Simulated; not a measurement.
# BaMnO3 (P6_3/mmc): magnetic orders compared, part 3 of 3

Aim: compare the state of BaMnO3 (P6_3/mmc) with parallel moments with one other state at the same geometry.

DFT PBE+U (U_eff = 3.9 eV on Mn 3d), scalar-relativistic, plane waves, PAW. The steps go on from the part before.

### Step 5. Seeking zero pressure in the chosen order

Input file input.yaml:

```yaml
crystal:
  lattice:
    - [5.7524805747, 0.0, 0.0]
    - [-2.8762402873, 4.9817943125, 0.0]
    - [0.0, 0.0, 4.9780408168]
  atoms:
    - { symbol: Ba, position: [0.3333333333, 0.6666666667, 0.75] }
    - { symbol: Ba, position: [0.6666666667, 0.3333333333, 0.25] }
    - { symbol: Mn, position: [0.0, 0.0, 0.0], spin: 2.93 }
    - { symbol: Mn, position: [0.0, 0.0, 0.5], spin: -2.93 }
    - { symbol: O, position: [0.1482190543, 0.2964381085, 0.25] }
    - { symbol: O, position: [0.8517809457, 0.1482190543, 0.75] }
    - { symbol: O, position: [0.7035618915, 0.8517809457, 0.25] }
    - { symbol: O, position: [0.8517809457, 0.7035618915, 0.75] }
    - { symbol: O, position: [0.1482190543, 0.8517809457, 0.25] }
    - { symbol: O, position: [0.2964381085, 0.1482190543, 0.75] }
basis:
  ecutwfc: 420
  ecutrho_ratio: 4
kpoints:
  mp_grid: { grid: [4, 4, 4] }
hamiltonian:
  xc: pbe
  hubbard: { sites: [{ species: Mn, l: d, u_eff: 3.9 }] }
scf:
  occupations: { method: gaussian, width: 0.05 }
  lower_state_search: "off"
output:
  forces: true
  stress: true
  eigenvalues: true
  populations: true
magnetization:
  spin_polarized: true
relax:
  f_tol: 0.01
  max_steps: 30
  cell: { stress_tol: 0.05 }
checkpoint:
  read: start.run
  write: ck
  compress: false
  write_wavefunctions: false
  write_every: 100000
```

start.run is the folder with the converged state of an earlier run on this cell.

On the command line:

```
$ dft run input.yaml --threads 8 --pin off --max-ram 22528MiB --backend cpu --events-out ev --progress --plain --runs-dir out
```

Output:

```text
Warning: checkpoint.read: spin seed differs: saved 7f8bc7544fce…, current e73624d2454f…; the loaded state replaces the seed-built initial guess (but the starting_ns of a DFT+U solve that opens without the state's occupation matrices), so the run may converge into the producing seed's basin, or, where the symmetry group that follows from this deck's starting moments and starting_ns does not hold the saved magnetisation, lose that magnetisation at its first build. Where atoms have moved since the state was saved, this difference can also decide whether moments are moved with them. A self-consistent run of this deck without the state starts from its starting moments and, under a DFT+U term, its starting_ns
Warning: RAYON_NUM_THREADS=8 ignored (pool sized by the plan → 8); use --threads N
Ba: projections on atomic orbitals take those of the free atom [Kr 4d10] 5s2 5p6 6s2, of charge +0.00 (hamiltonian.pseudopotentials.projection_atoms); the dataset's partial waves leave at most 9.7e-6 of an orbital's norm unspanned inside its sphere
Mn: projections on atomic orbitals take those of the free atom [Ne] 3s2 3p6 3d5 4s2, of charge +0.00 (hamiltonian.pseudopotentials.projection_atoms); the dataset's partial waves leave at most 9.0e-7 of an orbital's norm unspanned inside its sphere
O: projections on atomic orbitals take those of the free atom [He] 2s2 2p4, of charge +0.00 (hamiltonian.pseudopotentials.projection_atoms); the dataset's partial waves leave at most 1.9e-8 of an orbital's norm unspanned inside its sphere
Engine: dft, aarch64-unknown-linux-gnu
Pseudopotentials: kind: paw
Pseudopotential: Ba, paw, valence charge 10, recommended cutoff 420 eV (normal), Ba.paw
Pseudopotential: Mn, paw, valence charge 15, recommended cutoff 420 eV (normal), Mn.paw
Pseudopotential: O, paw, valence charge 6, recommended cutoff 420 eV (normal), O.paw
Functional definition: PBE
  parameter kappa = 0.804
  parameter beta = 0.06672455060314922
  exchange = pbe_x(kappa = kappa, mu = beta*pi^2/3)
  correlation = pbe_c(beta = beta)
Crystal: 10 atoms, lattice volume = 142.659 Å³
Basis set: ecut = 420 eV, 2813 PW (Γ), exchange–correlation on 80×80×72 points (8 copies of the dense FFT grid, shifted against one another)
Bands: 56, of which v1, the nominal top of the filled ones, is band 43 counted from 1 (42 counted from 0)
Symmetry: 12 space group operations
Space group: P-3m1 (ITA 164), of the structure as read, at distance tolerance 5.2e-5 Å
Magnetic group: BNS 194.269 (UNI 1499), of the structure as read, at distance tolerance 5.2e-5 Å
k-points: 13 of 64
Non-local potential: Ba, projectors of the file, l = 0: 3, l = 1: 2, l = 2: 2, l = 3: 2
Non-local potential: Mn, projectors of the file, l = 0: 3, l = 1: 2, l = 2: 3, l = 3: 1
Non-local potential: O, projectors of the file, l = 0: 2, l = 1: 2, l = 2: 1
PAW form: soft (Blöchl's): semilocal exchange-correlation on the pseudo side does not see the compensation charge
PAW one-centre angular grid: Ba, 194 points (default); XC on 64 Gauss nodes
PAW one-centre angular grid: Mn, 590 points (default); XC on 64 Gauss nodes
PAW one-centre angular grid: O, 110 points (default); XC on 64 Gauss nodes
Initial density: read from a saved state, or passed on in memory by an earlier SCF of this step, an earlier step, the calling program or the single point that the run made first
Starting moments: Σ|m| = 5.86 μB on 2 of 10 sites; this step starts from the density that it was given
Initial wavefunctions: pseudopotential atomic-orbital guess
Functional: x = pbe(κ = 0.804, μ = 0.2195149727645171), c = pbe(β = 0.06672455060314922)
iter 1 solved again at ethr=2.53e-7 eV; its pass at ethr=3.10e-3 eV (dr2=2.18e-4 eV) is discarded
SCF iter   1: F=—  HF=-23104.184293 eV  |F-HF|=—  |Δ(HF+E_count)|=         —  Δρ=3.49e-6 (↑3.49e-6 ↓3.10e-6)  dr2=2.68e-8  dr2_m=7.06e-9  M=0.000 μB ∫|m|=6.821 μB  β_m=0.30  ethr=2.53e-7  ⟨swp⟩=4.0  Hψ=10253  notcnv=0
eigensolver tolerance schedule: the retry pair's looser diagonalisation over-reported the residual by 8113.34 of it (diagonalisation noise at 1.96 of the residual, at the tolerance the schedule requests for it); recorded, not acted on — ethr = c·dr2/N_el stays at c = 1.0e-1
preconditioner: auto → Resta (q_TF=auto, 2.508 Å⁻¹)  ε∞=5.2  [insulator: Δε(μ)=2.302 eV  Ē_g=12.659 eV  σ=0.050 eV  W_gap=1.00  n_scr=26 (ndim 8)  ℏωp=26.0 eV  f_vac=0.013  D(μ)=0.00/eV (n_scr^D=0)  ε∞_Penn≈5.2]
spin=Collinear: Resta preconditioning applied to the charge; magnetization (m = ρ↑ − ρ↓) channel mixes plain (no charge-response kernel on spin).
SCF iter   2: F=—  HF=-23104.184289 eV  |F-HF|=—  |Δ(HF+E_count)|=   4.00e-6  Δρ=2.15e-6 (↑2.11e-6 ↓2.15e-6)  dr2=4.80e-9  dr2_m=4.40e-9  M=0.000 μB ∫|m|=6.821 μB  β_m=0.41  ethr=3.12e-11  ⟨swp⟩=9.3  Hψ=6599  notcnv=0
SCF iter   3: F=-23104.184289 eV  HF=-23104.184289 eV  |F-HF|=3.75e-9  |Δ(HF+E_count)|=   5.66e-9  Δρ=1.71e-6 (↑1.71e-6 ↓1.65e-6)  dr2=3.48e-9  dr2_m=2.69e-9  M=0.000 μB ∫|m|=6.821 μB  ethr=5.58e-12  ⟨swp⟩=2.0  Hψ=3248  notcnv=0
SCF 1 converged in 3 iterations: F = -23104.184289 eV  dr2 = 3.48e-9
relax step   1: F+E_penalty+E_count = -23104.18428869 eV  Δ(F+E_penalty+E_count) = +0.000e0 eV  max|allowed force component| = 9.755e-3 eV/Å  Δτ_max = 0.0000 Å  P = -0.743 GPa  Ω = 142.659 Å³  (3 SCF iters, dr2 threshold 1.00e-7 eV, accepted)
[... from here on, the SCF cycles and remarks between the steps are left out ...]
relax step   2: F+E_penalty+E_count = -23104.19755631 eV  Δ(F+E_penalty+E_count) = -1.327e-2 eV  max|allowed force component| = 6.334e-2 eV/Å  Δτ_max = 0.0064 Å  P = -0.198 GPa  Ω = 141.531 Å³  energy of the carried Pulay correction = +3.495e-3 eV  (5 SCF iters, dr2 threshold 1.00e-6 eV, accepted)
relax step   3: F+E_penalty+E_count = -23104.19459164 eV  Δ(F+E_penalty+E_count) = +2.965e-3 eV  max|allowed force component| = 5.794e-3 eV/Å  Δτ_max = 0.0061 Å  P = -0.345 GPa  Ω = 142.267 Å³  energy of the carried Pulay correction = +1.022e-3 eV  (6 SCF iters, dr2 threshold 3.15e-7 eV, rejected (line search))
relax step   4: F+E_penalty+E_count = -23104.19772779 eV  Δ(F+E_penalty+E_count) = -1.715e-4 eV  max|allowed force component| = 1.236e-2 eV/Å  Δτ_max = 0.0029 Å  P = -0.085 GPa  Ω = 141.669 Å³  energy of the carried Pulay correction = +3.017e-3 eV  (10 SCF iters, accepted)
relax step   5: F+E_penalty+E_count = -23104.19798778 eV  Δ(F+E_penalty+E_count) = -2.600e-4 eV  max|allowed force component| = 3.689e-5 eV/Å  Δτ_max = 0.0003 Å  P = -0.002 GPa  Ω = 141.599 Å³  energy of the carried Pulay correction = +3.246e-3 eV  (5 SCF iters, dr2 threshold 2.21e-8 eV, accepted)
relax step   6: F+E_penalty+E_count = -23104.19532513 eV  Δ(F+E_penalty+E_count) = +2.663e-3 eV  max|allowed force component| = 3.143e-5 eV/Å  Δτ_max = 0.0000 Å  P = -0.039 GPa  Ω = 141.599 Å³  stress off target by 8.17e-2 GPa  SCF on the basis re-selected at this cell (its energy is not comparable with the rows above)  (8 SCF iters)
relax step   7: F+E_penalty+E_count = -23104.19551122 eV  Δ(F+E_penalty+E_count) = -1.861e-4 eV  max|allowed force component| = 8.786e-5 eV/Å  Δτ_max = 0.0002 Å  P = -0.002 GPa  Ω = 141.544 Å³  energy of the carried Pulay correction = +1.736e-4 eV  (4 SCF iters, dr2 threshold 1.67e-8 eV, accepted)
relax step   8: F+E_penalty+E_count = -23104.19532966 eV  Δ(F+E_penalty+E_count) = +1.816e-4 eV  max|allowed force component| = 1.020e-5 eV/Å  Δτ_max = 0.0000 Å  P = -0.004 GPa  Ω = 141.544 Å³  stress off target by 5.50e-3 GPa  SCF on the basis re-selected at this cell (its energy is not comparable with the rows above)  (5 SCF iters)
basis re-selected at this cell: Δ(F+E_penalty+E_count) = +1.816e-4 eV, ΔP = -0.002 GPa vs the last step (what re-selecting the basis moved, of the pressure what is left beyond the Pulay correction that the steps carried, after the strain that the cell walked since its last selection, with what the two solves' SCF thresholds leave and, on support functions, any second-order correction that the steps lacked; it is no measure of the basis error at this ecutwfc). This SCF's stress stands 5.50e-3 GPa from its target on what of the cell is left free (relax.cell.stress_tol is 5.00e-2 GPa) and its largest allowed force component is 1.02e-5 eV/Å (relax.f_tol is 1.00e-2 eV/Å): within both
SCF converged after 5 iterations
Magnetization: 0.0000 μB (43.0000 up, 43.0000 down)
Absolute magnetization: 6.8124 μB (∫|ρ↑−ρ↓|, with the PAW one-centre terms)
Spin contamination: 3.1109 ħ² per cell (⟨S²⟩ above its minimum at these occupations)
Per-site moments (μB) at R_I (Å): [(3.459242216519337e-9, 1.1902519785758419), (3.4592420924679522e-9, 1.1902519785758419), (2.6421389078309088, 0.7948940252068508), (-2.6421395622765766, 0.7948941320738327), (8.848328968237157e-8, 0.7948940252068508), (8.848328976167475e-8, 0.794894025206851), (8.84832895598386e-8, 0.7948940252068509), (8.848328976334465e-8, 0.7948940252068512), (8.848328966361703e-8, 0.794894025206851), (8.848328962549271e-8, 0.7948940252068509)]
Free energy (F): -23104.195330 eV
Harris-Foulkes:  -23104.195330 eV  (|F-HF|=1.82e-11)
Internal energy: -23104.195330 eV  (E = F + TS)
E sigma→0 (E₀):  -23104.195330 eV
Fermi energy:    9.972505 eV
--- Per-component energies (eV) ---
  E_band       = -672.799598
  E_kinetic    = 1986.532539
  E_local      = -9294.400379  (includes V_loc(G=0)·N_el)
  E_nonlocal   = 876.045953
  E_hartree    = 3880.703242
  E_xc         = -1009.726871
  E_vxc        = -1131.658767  (∫ρ·V_xc dr)
  E_hubbard    = 5.095093  (on-site DFT+U / exact-exchange correction)
  E_vhub       = -9.689233  (the Hubbard potential's part of the band-sum identity)
  E_paw        = -13988.060274  (= ΣΔE_a)
  E_vpaw       = -861.050639  (= ΣTr[D̂ρ^β])
  E_aug_tail   = 0.014518  (compensation charges beyond the density's cutoff)
  E_ewald      = -5560.399152
  E_smearing   = -0.000000  (= −TS)
  E_closure    = -0.000000  (closes the sum)
  Σ components = -23104.195330   (vs F -23104.195330, Δ=0.00e0)
--- Forces (eV/Å), atoms counted from 1 ---
  atom   1  Ba     0.00000000    -0.00000000     0.00000188
  atom   2  Ba    -0.00000000     0.00000000    -0.00000188
  atom   3  Mn     0.00000000     0.00000000     0.00000000
  atom   4  Mn     0.00000000     0.00000000     0.00000000
  atom   5  O      0.00000000     0.00001020     0.00000364
  atom   6  O     -0.00000884     0.00000510    -0.00000364
  atom   7  O     -0.00000884    -0.00000510     0.00000364
  atom   8  O     -0.00000000    -0.00001020    -0.00000364
  atom   9  O      0.00000884    -0.00000510     0.00000364
  atom  10  O      0.00000884     0.00000510    -0.00000364
  max |Σ_I F_I| component: 1.16e-18 eV/Å
--- Stress (GPa, compression-positive) ---
       -0.002736       0.000000      -0.000000
       -0.000000      -0.002736      -0.000000
       -0.000000      -0.000000      -0.005502
  P = ⅓ Tr σ = -0.0037 GPa (-0.037 kbar)
--- Band table (eV; the first three rows and the last of 26) ---
  k-point 0 ↑: bands = ["-72.4107", "-69.0321", "-41.1889", "-41.0760", "-41.0760", "-37.9465", "-37.7349", "-37.7349", "-16.5660", "-16.4270", "-8.7709", "-7.6669", "-7.5448", "-7.5448", "-7.4727", "-7.4727", "-2.1037", "-2.1037", "-2.0253", "-1.5855", "-1.5855", "-1.5084", "2.6655", "3.7880", "3.7880", "4.6428", "4.9611", "4.9611", "5.3591", "6.1873", "6.1873", "6.3852", "6.3852", "6.7239", "6.8880", "6.8880", "7.9301", "7.9301", "7.9814", "8.2359", "8.4513", "8.4513", "8.8014", "11.2100", "11.2100", "12.3262", "12.5711", "12.5711", "13.3086", "13.3086", "14.8971", "15.0357", "15.0357", "15.2295", "15.4712", "15.4712"]
[... 3 lines left out ...]
Occupation matrices written to <dir>
--- Relaxed structure (6 steps of the walk, 5 accepted, 2 SCFs on fresh bases) ---
  F+E_penalty+E_count = -23104.19532966 eV   max|allowed force component| = 1.020e-5 eV/Å   (the final SCF, on the basis selected at the relaxed cell)
  cell:  # Å, volume = 141.5437 Å³
    - [5.759593353203708, -2.8903219448149523e-11, 3.3301037534558943e-18]
    - [-2.879796676576823, 4.987954159356861, -1.6650518767279485e-18]
    - [2.8817815538110644e-18, -1.4462447471253022e-29, 4.926927148120996]
  atoms:
    - { symbol: Ba, position: [0.33333333333333326, 0.6666666666666666, 0.7499998622159386] }
    - { symbol: Ba, position: [0.6666666666666667, 0.33333333333333326, 0.25000013778406144] }
    - { symbol: Mn, position: [-1.943070454435206e-20, -8.705314627539702e-21, -4.154147399401419e-27] }
    - { symbol: Mn, position: [-1.94307045443518e-20, -8.705314627539717e-21, 0.49999999999999994] }
    - { symbol: O, position: [0.1485546295315031, 0.2971092590630063, 0.24999995886773596] }
    - { symbol: O, position: [0.8514453704684967, 0.14855462953150314, 0.750000041132264] }
    - { symbol: O, position: [0.7028907409369937, 0.8514453704684968, 0.24999995886773596] }
    - { symbol: O, position: [0.8514453704684968, 0.7028907409369936, 0.750000041132264] }
    - { symbol: O, position: [0.14855462953150322, 0.8514453704684968, 0.24999995886773596] }
    - { symbol: O, position: [0.29710925906300634, 0.1485546295315031, 0.750000041132264] }
--- Löwdin populations: 10 sites ---
  site symbol       q [e]    m [muB]
     0     Ba      8.2479     0.0000
     1     Ba      8.2479     0.0000
     2     Mn     13.6665     2.9764
     3     Mn     13.6665    -2.9764
     4      O      6.9059     0.0000
     5      O      6.9059     0.0000
     6      O      6.9059     0.0000
     7      O      6.9059     0.0000
     8      O      6.9059     0.0000
     9      O      6.9059     0.0000
  spilling = 0.008555 (of n_electrons = 86.000000)
```

Run time: 19 s. Hardware: 8 threads of Arm Neoverse V1, shared host; peak memory 0.81 GiB.

How the relaxation went:

```tsv
step	energy from step 1 (meV/atom)	largest force component (eV/Å)	pressure (GPa)	volume (Å³/atom)
1	0.0	0.010	-0.74	14.266
2	-1.3	0.063	-0.20	14.153
3	-1.0	0.006	-0.34	14.227
4	-1.3	0.012	-0.09	14.167
5	-1.4	0.000	0.00	14.160
6	-1.1	0.000	-0.04	14.160
7	-1.1	0.000	0.00	14.154
8	-1.1	0.000	0.00	14.154
```

Step 1 is the start. Step 3 was tried and not accepted. Step 6 repeats a cell on a basis chosen anew, so the energy can jump there without a move. Step 8 repeats the geometry before it on a plane-wave basis chosen anew for the final cell, which leaves the energy as it was. The run keeps the 12 symmetry operations that it found, so it can't reach a distortion that breaks them.

In short: volume 14.154 Å³/atom, pressure 0.00 GPa, gap on the mesh 2.34 eV, moments in the atoms' spheres Mn 2.64, -2.64 μB.

### Step 6. What came out

This closing draws on all 3 parts.

| quantity | value |
| --- | --- |
| orders tried | 2 |
| lowest | antiferromagnetic, in the cell as typed |
| largest moment there | 2.66 μB |
| next above it | ferromagnetic, 13.3 meV/atom |
| volume in the chosen order | 14.15 Å³/atom at 0.00 GPa |

What this shows: Of the orders that kept their pattern, the lowest is: antiferromagnetic, in the cell as typed. The next lies 13.3 meV/atom higher. Only these orders were tried, at zero temperature; the one found in experiment may not be among them. Open d and f shells can converge to several self-consistent states; these numbers belong to the ones reached here.
